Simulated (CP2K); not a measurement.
**Si2F6 (hexafluorodisilane), step by step**

Wanted: a geometry optimisation (PDG), then the harmonic vibrations of Si2F6 (hexafluorodisilane). 

The results are computed with CP2K 2026.2.

1 further run of the same task is left out (set aside as unsound or not needed).

**Measured values to compare with.**

From CRC Handbook of Chemistry and Physics, for the gas at 298.15 K: heat of formation -569.6 kcal/mol.

The results are compared with them further down.

## (1) The structure to begin with

The species is Si2F6 (8 atoms), meant as a singlet with charge 0. SMILES: `F[Si](F)(F)[Si](F)(F)F`. All atoms were displaced at random from a relaxed shape. The run starts from this shape.

Bond lengths: F1–Si2 1.633 Å, Si2–F3 1.475 Å, Si2–F4 1.648 Å, Si2–Si5 2.312 Å, Si5–F6 1.590 Å, Si5–F7 1.587 Å, Si5–F8 1.592 Å. Some angles: F1–Si2–F3 105.6°, F1–Si2–F4 102.0°, F1–Si2–Si5 112.9°, F3–Si2–F4 106.4°, F3–Si2–Si5 115.4°, F4–Si2–Si5 113.4°, Si2–Si5–F6 115.0°, Si2–Si5–F7 110.9°, Si2–Si5–F8 115.6°, F6–Si5–F7 102.9°.

## (2) A structure relaxation at PDG (run 1)

Contents of qs.inp:

```
&GLOBAL
   PROJECT_NAME qs
   RUN_TYPE GEO_OPT
   PRINT_LEVEL LOW
&END GLOBAL

&FORCE_EVAL
   METHOD QS
   &DFT
      &QS
         METHOD PDG
         EPS_DEFAULT 1.0E-10
         &SE
            &COULOMB
               CUTOFF [angstrom] 50
               RC_RANGE [angstrom] 0
            &END COULOMB
            &EXCHANGE
               CUTOFF [angstrom] 50
               RC_RANGE [angstrom] 0
            &END EXCHANGE
         &END SE
      &END QS
      &POISSON
         PERIODIC NONE
         POISSON_SOLVER ANALYTIC
      &END POISSON
      &SCF
         SCF_GUESS ATOMIC
         EPS_SCF 1.0E-07
         MAX_SCF 100
         ADDED_MOS 2
         &DIAGONALIZATION
            ALGORITHM STANDARD
         &END DIAGONALIZATION
         &MIXING
            METHOD DIRECT_P_MIXING
            ALPHA 0.4
         &END MIXING
      &END SCF
      &PRINT
         &MOMENTS
            PERIODIC F
            REFERENCE COM
            MAX_MOMENT 1
         &END MOMENTS
         &MULLIKEN OFF
         &END MULLIKEN
         &HIRSHFELD OFF
         &END HIRSHFELD
      &END PRINT
   &END DFT
   &SUBSYS
      &CELL
         ABC 14.5 13.7 12.5
         PERIODIC NONE
      &END CELL
      &COORD
         UNIT bohr
         F      0.8565788    -3.5727370     2.4265274
         Si     1.4730094    -1.5925024     0.1409773
         F      1.8402418    -3.1644636    -2.1321364
         F      4.2915567    -0.5369808     0.9433437
         Si    -1.5231608     1.5651241    -0.2290877
         F     -1.8201842     3.3225524     2.1892099
         F     -0.7646229     3.5129102    -2.3801894
         F     -4.2722248     0.6591081    -1.0488641
      &END COORD
      &TOPOLOGY
         &CENTER_COORDINATES
         &END CENTER_COORDINATES
      &END TOPOLOGY
   &END SUBSYS
&END FORCE_EVAL

&MOTION
   &GEO_OPT
      OPTIMIZER LBFGS
      MAX_ITER 100
      MAX_FORCE 1.0E-04
      RMS_FORCE 6.7E-05
   &END GEO_OPT
   &PRINT
      &TRAJECTORY
         &EACH
            GEO_OPT 1
         &END EACH
      &END TRAJECTORY
      &FORCES ON
         &EACH
            GEO_OPT 1
         &END EACH
      &END FORCES
      &RESTART OFF
      &END RESTART
      &RESTART_HISTORY OFF
      &END RESTART_HISTORY
   &END PRINT
&END MOTION
```

On the command line:

```
$ OMP_NUM_THREADS=1 cp2k.psmp -i qs.inp -o qs.out
```

Standard output:

```text
CP2K| version string:                                       CP2K version 2026.2
 CP2K| Input file name                                                    qs.inp

 GLOBAL| Basis set file name                                           BASIS_SET
 GLOBAL| Potential file name                                           POTENTIAL
 GLOBAL| Coordinate file name                                      __STD_INPUT__
 GLOBAL| Method name                                                        CP2K
 GLOBAL| Project name                                                         qs
 GLOBAL| Run type                                                        GEO_OPT
 GLOBAL| FFT library                                                       FFTW3
 GLOBAL| Diagonalization library                                       ScaLAPACK
 GLOBAL| Global print level                                                  LOW
 GLOBAL| Total number of message passing processes                             1
 GLOBAL| Number of threads for this process                                    1
 GLOBAL| CPU model name                                                  UNKNOWN

 GENERATE|  Preliminary Number of Bonds generated:                             0
 GENERATE|  Achieved consistency in connectivity generation.

                                   2008 - 2015

 SEMIEMPIRICAL|                             Coulomb Integral cutoff/taper values
 SEMIEMPIRICAL| Cutoff [a.u.]                                             94.486
 SEMIEMPIRICAL| Taper  [a.u.]                                             94.486
 SEMIEMPIRICAL| Range  [a.u.]                                              0.000

 SEMIEMPIRICAL|                            Exchange Integral cutoff/taper values
 SEMIEMPIRICAL| Cutoff [a.u.]                                             94.486
 SEMIEMPIRICAL| Taper  [a.u.]                                             94.486
 SEMIEMPIRICAL| Range  [a.u.]                                              0.000

 TOTAL NUMBERS AND MAXIMUM NUMBERS

  Total number of            - Atomic kinds:                                   2
                             - Atoms:                                          8
                             - Shell sets:                                    16
                             - Shells:                                        16
                             - Primitive Cartesian functions:                 96
                             - Cartesian basis functions:                     32
                             - Spherical basis functions:                     32

  Maximum angular momentum of the orbital basis functions:                     1

 SCF PARAMETERS         Density guess:                                    ATOMIC
                        --------------------------------------------------------
                        max_scf:                                             100
                        max_scf_history:                                       0
                        max_diis:                                              4
                        --------------------------------------------------------
                        eps_scf:                                        1.00E-07
                        eps_scf_history:                                0.00E+00
                        eps_diis:                                       1.00E-01
                        eps_eigval:                                     1.00E-05
                        --------------------------------------------------------
                        level_shift [a.u.]:                             0.000000
                        added MOs                                         2    0
                        --------------------------------------------------------
                        Mixing method:                           DIRECT_P_MIXING
                        --------------------------------------------------------
                        No outer SCF

 *******************************************************************************
 ***                     STARTING GEOMETRY OPTIMIZATION                      ***
 ***                                 L-BFGS                                  ***
 *******************************************************************************

 L-BFGS| RUNNING THE L-BFGS-B CODE
 L-BFGS| Machine precision = 2.220D-16

 L-BFGS| N =           24    M =            5
 L-BFGS| This problem is unconstrained.

 L-BFGS| At X0         0 variables are exactly at the bounds

 --------------------------
 OPTIMIZATION STEP:      1
 --------------------------

 Extrapolation method: initial_guess

 Number of electrons:                                                         50
 Number of occupied orbitals:                                                 25
 Number of molecular orbitals:                                                27

 Number of orbital functions:                                                 32
 Number of independent orbital functions:                                     32

 SCF WAVEFUNCTION OPTIMIZATION

[... 32 lines left out ...]
 SE_DIPOLE| Moment [a.u.]           0.11850142       0.16609472       0.24495914
[... 51 lines left out ...]
 SE_DIPOLE| Moment [Debye]          0.20901913      -1.73608807      -3.05509495
[... 50 lines left out ...]
 SE_DIPOLE| Derivative [a.u.]       0.00000000       0.00000000       0.00000000
[... 27 lines left out ...]
 OPT| RMS gradient is converged                                               NO
[... 60 lines left out ...]
 OPT| Total energy [hartree]                                     -103.4797560668
[... 37 lines left out ...]
  Step     Update method      Time    Convergence         Total energy    Change
[... 46 lines left out ...]
 OPT| Convergence limit for maximum step size                       0.0030000000
[... 47 lines left out ...]
  *** SCF run converged in    13 steps ***
[... 30 lines left out ...]
 OPT| Maximum step size is converged                                          NO
[... 51 lines left out ...]
  Total energy [eV]:                                        -2815.85806271951196
[... 26 lines left out ...]
 OPT| Convergence limit for RMS step size                           0.0015000000
[... 52 lines left out ...]
  Heat of formation [kcal/mol]:                              -302.73319215993484
[... 24 lines left out ...]
 OPT| RMS step size is converged                                              NO
[... 52 lines left out ...]
 SE_DIPOLE| Dipole type                                             non-periodic
[... 25 lines left out ...]
 OPT| Convergence limit for maximum gradient                        0.0001000000
[... 51 lines left out ...]
 SE_DIPOLE| Moment [a.u.]           0.01257583       0.00970889      -0.00362833
[... 25 lines left out ...]
 OPT| Maximum gradient is converged                                           NO
[... 48 lines left out ...]
 SE_DIPOLE| Moment [Debye]          0.02512356       0.02984218      -0.05187925
[... 27 lines left out ...]
 OPT| Convergence limit for RMS gradient                            0.0000670000
[... 47 lines left out ...]
 SE_DIPOLE| Derivative [a.u.]       0.00000000       0.00000000       0.00000000
[... 27 lines left out ...]
 OPT| RMS gradient is converged                                               NO
[... 54 lines left out ...]
 OPT| Total energy [hartree]                                     -103.4812612401
[... 37 lines left out ...]
  Step     Update method      Time    Convergence         Total energy    Change
[... 42 lines left out ...]
 OPT| Convergence limit for maximum step size                       0.0030000000
[... 44 lines left out ...]
  *** SCF run converged in    10 steps ***
[... 30 lines left out ...]
 OPT| Maximum step size is converged                                         YES
[... 50 lines left out ...]
  Total energy [eV]:                                        -2815.86858686651476
[... 26 lines left out ...]
 OPT| Convergence limit for RMS step size                           0.0015000000
[... 49 lines left out ...]
  Heat of formation [kcal/mol]:                              -302.84180825546372
[... 24 lines left out ...]
 OPT| RMS step size is converged                                              NO
[... 51 lines left out ...]
 SE_DIPOLE| Dipole type                                             non-periodic
[... 25 lines left out ...]
 OPT| Convergence limit for maximum gradient                        0.0001000000
[... 48 lines left out ...]
 SE_DIPOLE| Moment [a.u.]           0.00236656       0.00771361      -0.00710851
[... 25 lines left out ...]
 OPT| Maximum gradient is converged                                           NO
[... 49 lines left out ...]
 SE_DIPOLE| Moment [Debye]          0.00600199       0.01146834      -0.01117745
[... 27 lines left out ...]
 OPT| Convergence limit for RMS gradient                            0.0000670000
[... 46 lines left out ...]
 SE_DIPOLE| Derivative [a.u.]       0.00000000       0.00000000       0.00000000
[... 51 lines left out ...]
 OPT| Total energy [hartree]                                     -103.4812783133
[... 37 lines left out ...]
  Step     Update method      Time    Convergence         Total energy    Change
[... 42 lines left out ...]
 OPT| Convergence limit for maximum step size                       0.0030000000
[... 43 lines left out ...]
  *** SCF run converged in     9 steps ***
[... 1 line left out ...]
  Core-core repulsion energy [eV]:                           4577.90596876646669
  Core Hamiltonian energy [eV]:                             -4947.20735732343746
  Two-electron integral energy [eV]:                        -4893.13483594800709
  Electronic energy [eV]:                                   -7393.77477529744101

  Total energy [eV]:                                        -2815.86880653097433

  Atomic reference energy [eV]:                              2802.73615495730519
  Heat of formation [kcal/mol]:                              -302.84616376870264

 SE_DIPOLE| Dipole type                                             non-periodic
 SE_DIPOLE| Moment [a.u.]           0.00121185      -0.00054661      -0.00031852
 SE_DIPOLE| Moment [Debye]          0.00308023      -0.00138935      -0.00080959
 SE_DIPOLE| Derivative [a.u.]       0.00000000       0.00000000       0.00000000

 ENERGY| Total FORCE_EVAL ( QS ) energy [hartree]           -103.481279062274410

 L-BFGS| At iterate   21    f= -1.03481D+02    |proj g|=  7.87170D-05

 OPT| **************************************************************************
 OPT| Step number                                                             21
 OPT| Optimization method                                                  LBFGS
 OPT| Total energy [hartree]                                     -103.4812790623
 OPT| Effective energy change [hartree]                            -0.0000001563
 OPT| Decrease in energy                                                     YES
 OPT| Used time [s]                                                        0.013
 OPT|
 OPT| Maximum step size                                             0.0007033677
 OPT| Convergence limit for maximum step size                       0.0030000000
 OPT| Maximum step size is converged                                         YES
 OPT|
 OPT| RMS step size                                                 0.0003364621
 OPT| Convergence limit for RMS step size                           0.0015000000
 OPT| RMS step size is converged                                             YES
 OPT|
 OPT| Maximum gradient                                              0.0000787170
 OPT| Convergence limit for maximum gradient                        0.0001000000
 OPT| Maximum gradient is converged                                          YES
 OPT|
 OPT| RMS gradient                                                  0.0000393713
 OPT| Convergence limit for RMS gradient                            0.0000670000
 OPT| RMS gradient is converged                                              YES
 OPT| **************************************************************************
 OPT| Estimated peak process memory after this step [MiB]                    139

 *******************************************************************************
 ***                    GEOMETRY OPTIMIZATION COMPLETED                      ***
 *******************************************************************************

 write_final_structure: Optimization converged, writing XYZ file gladly:
  qs-FINAL-1_21.xyz

 write_final_structure: Optimization converged, writing CIF file gladly:
  qs-FINAL-1_21.cif

 write_final_structure: Done!

                    Reevaluating energy at the minimum

 Extrapolation method: ASPC

 Number of electrons:                                                         50
 Number of occupied orbitals:                                                 25
 Number of molecular orbitals:                                                27

 Number of orbital functions:                                                 32
 Number of independent orbital functions:                                     32

 SCF WAVEFUNCTION OPTIMIZATION

  Step     Update method      Time    Convergence         Total energy    Change
  ------------------------------------------------------------------------------
     1 P_Mix/Diag. 0.40E+00    0.0     0.00049604      -103.4812754705 -1.03E+02
     2 P_Mix/Diag. 0.40E+00    0.0     0.00036600      -103.4812766090 -1.14E-06
     3 DIIS/Diag.  0.36E-04    0.0     0.00040990      -103.4812774289 -8.20E-07
     4 DIIS/Diag.  0.15E-04    0.0     0.00002777      -103.4812790549 -1.63E-06
     5 DIIS/Diag.  0.25E-04    0.0     0.00001802      -103.4812790426  1.23E-08
     6 DIIS/Diag.  0.19E-04    0.0     0.00005224      -103.4812790513 -8.75E-09
     7 DIIS/Diag.  0.91E-07    0.0     0.00000027      -103.4812790623 -1.09E-08
     8 DIIS/Diag.  0.43E-07    0.0     0.00000009      -103.4812790623 -2.70E-13

  *** SCF run converged in     8 steps ***

  Core-core repulsion energy [eV]:                           4577.90596876646669
  Core Hamiltonian energy [eV]:                             -4947.20735679998961
  Two-electron integral energy [eV]:                        -4893.13483699490098
  Electronic energy [eV]:                                   -7393.77477529743919

  Total energy [eV]:                                        -2815.86880653097342

  Atomic reference energy [eV]:                              2802.73615495730519
  Heat of formation [kcal/mol]:                              -302.84616376868479

 SE_DIPOLE| Dipole type                                             non-periodic
 SE_DIPOLE| Moment [a.u.]           0.00121427      -0.00054881      -0.00031837
 SE_DIPOLE| Moment [Debye]          0.00308636      -0.00139494      -0.00080920
 SE_DIPOLE| Derivative [a.u.]       0.00000000       0.00000000       0.00000000

 ENERGY| Total FORCE_EVAL ( QS ) energy [hartree]           -103.481279062274510

 MEMORY| Estimated peak process memory [MiB]                                 139

 -------------------------------------------------------------------------------
 -                                                                             -
 -                                T I M I N G                                  -
 -                                                                             -
 -------------------------------------------------------------------------------
 SUBROUTINE                       CALLS  ASD         SELF TIME        TOTAL TIME
                                MAXIMUM       AVERAGE  MAXIMUM  AVERAGE  MAXIMUM
 CP2K                                 1  1.0    0.002    0.002    0.398    0.398
 cp_geo_opt                           1  2.0    0.000    0.000    0.393    0.393
 geoopt_lbfgs                         1  3.0    0.000    0.000    0.393    0.393
 cp_eval_at                          25  5.0    0.002    0.002    0.385    0.385
 cp_opt_gopt_step                    21  4.0    0.002    0.002    0.380    0.380
 qs_forces                           24  6.0    0.001    0.001    0.372    0.372
 qs_energies                         25  6.9    0.001    0.001    0.348    0.348
 scf_env_do_scf                      25  7.9    0.000    0.000    0.308    0.308
 scf_env_do_scf_inner_loop          279  8.9    0.007    0.007    0.308    0.308
 qs_scf_new_mos                     279  9.9    0.001    0.001    0.219    0.219
 calculate_dm_sparse                303 10.9    0.001    0.001    0.138    0.138
 cp_dbcsr_plus_fm_fm_t              303 11.9    0.002    0.002    0.136    0.136
 dbcsr_multiply_generic             303 12.9    0.006    0.006    0.102    0.102
 rebuild_ks_matrix                  303 10.7    0.000    0.000    0.078    0.078
 build_se_fock_matrix               303 11.7    0.002    0.002    0.077    0.077
 -------------------------------------------------------------------------------

 -------------------------------------------------------------------------------
```

It took 0.58 s on 1 thread of Arm Neoverse V2, shared host.

The path in brief:

| step | energy from the first frame kept (eV) | largest force (eV/Å) |
| --- | --- | --- |
| 1 | 0.0000 | 1.4495 |
| 2 | -0.0306 | 0.3987 |
| 3 | -0.0397 | 0.2979 |
| 4 | -0.0538 | 0.2958 |
| 5 | -0.0613 | 0.4606 |
| 6 | -0.0672 | 0.1644 |
| 7 | -0.0690 | 0.0905 |
| 8 | -0.0701 | 0.0793 |
| 9 | -0.0707 | 0.1349 |
| 10 | -0.0712 | 0.0700 |
| 11 | -0.0716 | 0.0208 |
| 12 | -0.0716 | 0.0201 |
| 13 | -0.0717 | 0.0247 |
| 14 | -0.0718 | 0.0701 |
| 15 | -0.0719 | 0.0723 |
| 16 | -0.0720 | 0.0177 |
| 17 | -0.0720 | 0.0140 |
| 18 | -0.0720 | 0.0165 |
| 19 | -0.0720 | 0.0259 |
| 20 | -0.0721 | 0.0078 |
| 21 | -0.0721 | 0.0050 |
| 22 | -0.0721 | 0.0050 |

After the run. Bond lengths: F1–Si2 1.547 Å, Si2–F3 1.547 Å, Si2–F4 1.547 Å, Si2–Si5 2.490 Å, Si5–F6 1.547 Å, Si5–F7 1.547 Å, Si5–F8 1.547 Å. Some angles: F1–Si2–F3 106.2°, F1–Si2–F4 106.3°, F1–Si2–Si5 112.6°, F3–Si2–F4 106.2°, F3–Si2–Si5 112.6°, F4–Si2–Si5 112.5°, Si2–Si5–F6 112.6°, Si2–Si5–F7 112.5°, Si2–Si5–F8 112.5°, F6–Si5–F7 106.3°.

(Continued in part 2 of 2.)
